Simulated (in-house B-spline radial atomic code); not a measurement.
# Pt²⁺: a fraction of an electron removed from 5d, part 2 of 2

The exact energy is linear between whole electron numbers. How far does AM05 stray from that for Pt²⁺, with charge removed from 5d step by step?

Calculated with an in-house B-spline radial atomic code; non-relativistic AM05, spin-polarised. The exact energy is linear between whole electron numbers. How far does AM05 stray from that for Pt²⁺, with charge removed from 5d step by step?

## 10. 0.75 electron removed from 5d

Settings, as recorded:

```ini
Z = 78
electrons = 75.25
configuration = [Xe] 4f14 5d7.25
hamiltonian = nr
method = am05
spin_polarised = True
```

Result record:

```text
status: converged
scf [iteration, energy, orbital gradient]:
  - [1, -17321.2329618, 0.847]
  - [2, -17322.0892849, 0.334]
  - [3, -17324.8134305, 0.073]
  - [4, -17324.884512, 0.0199]
  - [5, -17324.8857345, 0.00937]
  - [6, -17324.8883987, 0.00634]
  - [7, -17324.8891538, 0.000535]
  - [8, -17324.8891612, 5.93e-05]
  - [9, -17324.8891613, 3e-06]
  - [10, -17324.8891613, 1.26e-07]
energy [hartree]: {"total": -17324.8891613, "kinetic": 17319.3536112, "nuclear": -41189.1513844, "coulomb": 6870.56054819, "xc": -325.651936299}
orbitals [hartree, bohr; first row names the columns]:
  - ["name", "occ", "eps", "<r>"]
  - ["1s up", 1.0, -2614.3732, 0.019421]
  - ["1s down", 1.0, -2614.373, 0.019421]
  - ["2s up", 1.0, -436.03773, 0.081846]
  - ["2s down", 1.0, -436.02957, 0.081846]
  - ["2p up", 3.0, -419.09028, 0.069164]
  - ["2p down", 3.0, -419.08381, 0.069164]
  - ["3s up", 1.0, -102.43494, 0.20687]
  - ["3s down", 1.0, -102.4308, 0.20687]
  - ["3p up", 3.0, -94.457317, 0.19713]
  - ["3p down", 3.0, -94.453203, 0.19712]
  - ["3d up", 5.0, -79.552142, 0.17225]
  - ["3d down", 5.0, -79.54628, 0.17225]
  - ["4s up", 1.0, -22.272704, 0.45684]
  - ["4s down", 1.0, -22.265703, 0.45681]
  - ["4p up", 3.0, -18.855057, 0.46142]
  - ["4p down", 3.0, -18.84757, 0.46136]
  - ["4d up", 5.0, -12.575621, 0.47089]
  - ["4d down", 5.0, -12.566589, 0.47072]
  - ["5s up", 1.0, -4.1115944, 1.0482]
  - ["5s down", 1.0, -4.0516756, 1.0456]
  - ["5p up", 3.0, -3.0383422, 1.1385]
  - ["5p down", 3.0, -2.9740773, 1.1358]
  - ["4f up", 7.0, -4.1921441, 0.50349]
  - ["4f down", 7.0, -4.1797332, 0.50242]
  - ["5d up", 5.0, -1.3673792, 1.4751]
  - ["5d down", 2.25, -1.2990611, 1.4833]
sum_r [bohr^k]: {"-1": 528.066, "1": 38.99762, "2": 39.06105}
energy_minus_base [hartree]: 0.843403846
```

Run time: 0.25 s. Hardware: 1 thread, shared host.

## 11. 0.91 electron removed from 5d

Settings, as recorded:

```ini
Z = 78
electrons = 75.09
configuration = [Xe] 4f14 5d7.09
hamiltonian = nr
method = am05
spin_polarised = True
```

Result record:

```text
status: converged
scf [iteration, energy, orbital gradient]:
  - [1, -17320.7293706, 0.847]
  - [2, -17321.6749604, 0.345]
  - [3, -17324.5970445, 0.0746]
  - [4, -17324.6703551, 0.0196]
  - [5, -17324.6720153, 0.00853]
  - [6, -17324.6744875, 0.00624]
  - [7, -17324.675202, 0.000589]
  - [8, -17324.6752108, 5.96e-05]
  - [9, -17324.6752109, 2.86e-06]
  - [10, -17324.6752109, 1.34e-07]
energy [hartree]: {"total": -17324.6752109, "kinetic": 17319.1458143, "nuclear": -41182.1428217, "coulomb": 6863.8928229, "xc": -325.571026388}
orbitals [hartree, bohr; first row names the columns]:
  - ["name", "occ", "eps", "<r>"]
  - ["1s up", 1.0, -2614.4632, 0.019421]
  - ["1s down", 1.0, -2614.463, 0.019421]
  - ["2s up", 1.0, -436.12843, 0.081846]
  - ["2s down", 1.0, -436.11969, 0.081846]
  - ["2p up", 3.0, -419.18094, 0.069164]
  - ["2p down", 3.0, -419.17399, 0.069164]
  - ["3s up", 1.0, -102.52497, 0.20687]
  - ["3s down", 1.0, -102.52053, 0.20687]
  - ["3p up", 3.0, -94.547369, 0.19713]
  - ["3p down", 3.0, -94.54296, 0.19712]
  - ["3d up", 5.0, -79.642373, 0.17225]
  - ["3d down", 5.0, -79.636091, 0.17225]
  - ["4s up", 1.0, -22.36251, 0.45684]
  - ["4s down", 1.0, -22.35501, 0.4568]
  - ["4p up", 3.0, -18.944877, 0.46142]
  - ["4p down", 3.0, -18.936855, 0.46135]
  - ["4d up", 5.0, -12.665489, 0.47088]
  - ["4d down", 5.0, -12.655812, 0.47071]
  - ["5s up", 1.0, -4.2000633, 1.0475]
  - ["5s down", 1.0, -4.135834, 1.0447]
  - ["5p up", 3.0, -3.1256341, 1.137]
  - ["5p down", 3.0, -3.0567465, 1.1341]
  - ["4f up", 7.0, -4.2819842, 0.50346]
  - ["4f down", 7.0, -4.2686875, 0.50232]
  - ["5d up", 5.0, -1.4488173, 1.4654]
  - ["5d down", 2.09, -1.3754693, 1.4734]
sum_r [bohr^k]: {"-1": 527.9762, "1": 38.67933, "2": 38.35608}
energy_minus_base [hartree]: 1.0573543
```

Run time: 0.23 s. Hardware: 1 thread, shared host.

## 12. 1 electron removed from 5d

Settings, as recorded:

```ini
Z = 78
electrons = 75.0
configuration = [Xe] 4f14 5d7
hamiltonian = nr
method = am05
spin_polarised = True
```

Result record:

```text
status: converged
scf [iteration, energy, orbital gradient]:
  - [1, -17320.445022, 0.847]
  - [2, -17321.442937, 0.351]
  - [3, -17324.4701075, 0.0753]
  - [4, -17324.5444924, 0.0194]
  - [5, -17324.5463916, 0.00838]
  - [6, -17324.5487674, 0.00618]
  - [7, -17324.5494597, 0.000613]
  - [8, -17324.549469, 5.95e-05]
  - [9, -17324.5494691, 2.79e-06]
  - [10, -17324.5494691, 1.38e-07]
energy [hartree]: {"total": -17324.5494691, "kinetic": 17319.0235854, "nuclear": -41178.1541378, "coulomb": 6860.10609146, "xc": -325.52500815}
orbitals [hartree, bohr; first row names the columns]:
  - ["name", "occ", "eps", "<r>"]
  - ["1s up", 1.0, -2614.5145, 0.019421]
  - ["1s down", 1.0, -2614.5143, 0.019421]
  - ["2s up", 1.0, -436.18005, 0.081846]
  - ["2s down", 1.0, -436.17097, 0.081846]
  - ["2p up", 3.0, -419.23253, 0.069164]
  - ["2p down", 3.0, -419.22533, 0.069164]
  - ["3s up", 1.0, -102.5762, 0.20687]
  - ["3s down", 1.0, -102.57159, 0.20687]
  - ["3p up", 3.0, -94.598607, 0.19713]
  - ["3p down", 3.0, -94.594029, 0.19712]
  - ["3d up", 5.0, -79.693718, 0.17225]
  - ["3d down", 5.0, -79.687195, 0.17225]
  - ["4s up", 1.0, -22.413598, 0.45684]
  - ["4s down", 1.0, -22.405812, 0.4568]
  - ["4p up", 3.0, -18.995971, 0.46142]
  - ["4p down", 3.0, -18.987644, 0.46135]
  - ["4d up", 5.0, -12.716611, 0.47088]
  - ["4d down", 5.0, -12.706565, 0.4707]
  - ["5s up", 1.0, -4.250322, 1.0471]
  - ["5s down", 1.0, -4.1836207, 1.0441]
  - ["5p up", 3.0, -3.1752103, 1.1362]
  - ["5p down", 3.0, -3.103671, 1.1331]
  - ["4f up", 7.0, -4.3330861, 0.50345]
  - ["4f down", 7.0, -4.3192827, 0.50226]
  - ["5d up", 5.0, -1.495075, 1.4601]
  - ["5d down", 2.0, -1.4188379, 1.4681]
sum_r [bohr^k]: {"-1": 527.9251, "1": 38.50244, "2": 37.9694}
energy_minus_base [hartree]: 1.18309604
```

Run time: 0.24 s. Hardware: 1 thread, shared host.

## 13. The energy along the path

This closing draws on all 2 parts.

| fraction | energy change (eV) | less the straight line (eV) | level 5d down (eV) | sum of <r²> (bohr²) |
| --- | --- | --- | --- | --- |
| 0 | 0.0000 | 0.0000 | -25.951 | 42.718 |
| 0.11 | 2.9282 | -0.6131 | -27.291 | 42.140 |
| 0.21 | 5.7187 | -1.0420 | -28.521 | 41.628 |
| 0.31 | 8.6328 | -1.3472 | -29.763 | 41.129 |
| 0.45 | 12.9223 | -1.5649 | -31.519 | 40.449 |
| 0.5 | 14.5140 | -1.5828 | -32.151 | 40.211 |
| 0.6 | 17.7926 | -1.5236 | -33.423 | 39.744 |
| 0.64 | 19.1397 | -1.4642 | -33.934 | 39.559 |
| 0.75 | 22.9502 | -1.1951 | -35.349 | 39.061 |
| 0.91 | 28.7721 | -0.5242 | -37.428 | 38.356 |
| 1 | 32.1937 | 0.0000 | -38.609 | 37.969 |

What this shows: From fraction 0 to 1 the energy changes by 32.194 eV. It sags under the straight line by up to 1.58 eV (at 0.5); exact theory is straight between whole electron numbers, so this convex bend is an error (delocalisation) that favours fractional charges. Slater's transition state, the slope from the orbital energy at fraction 0.5 (Janak's theorem), gives 32.151 eV for the whole step. The tabulated ionisation energy is 29 ± 1.6 eV (tabulated theoretical; NIST Atomic Spectra Database), so the whole step is off by +3.19 eV, and minus the highest level at fraction 0 (25.951 eV) by -3.05 eV. These runs leave out relativity, which matters at this nuclear charge. Open shells are averaged (over orientations, and over spins where the run is restricted), while tables refer to the lowest levels.
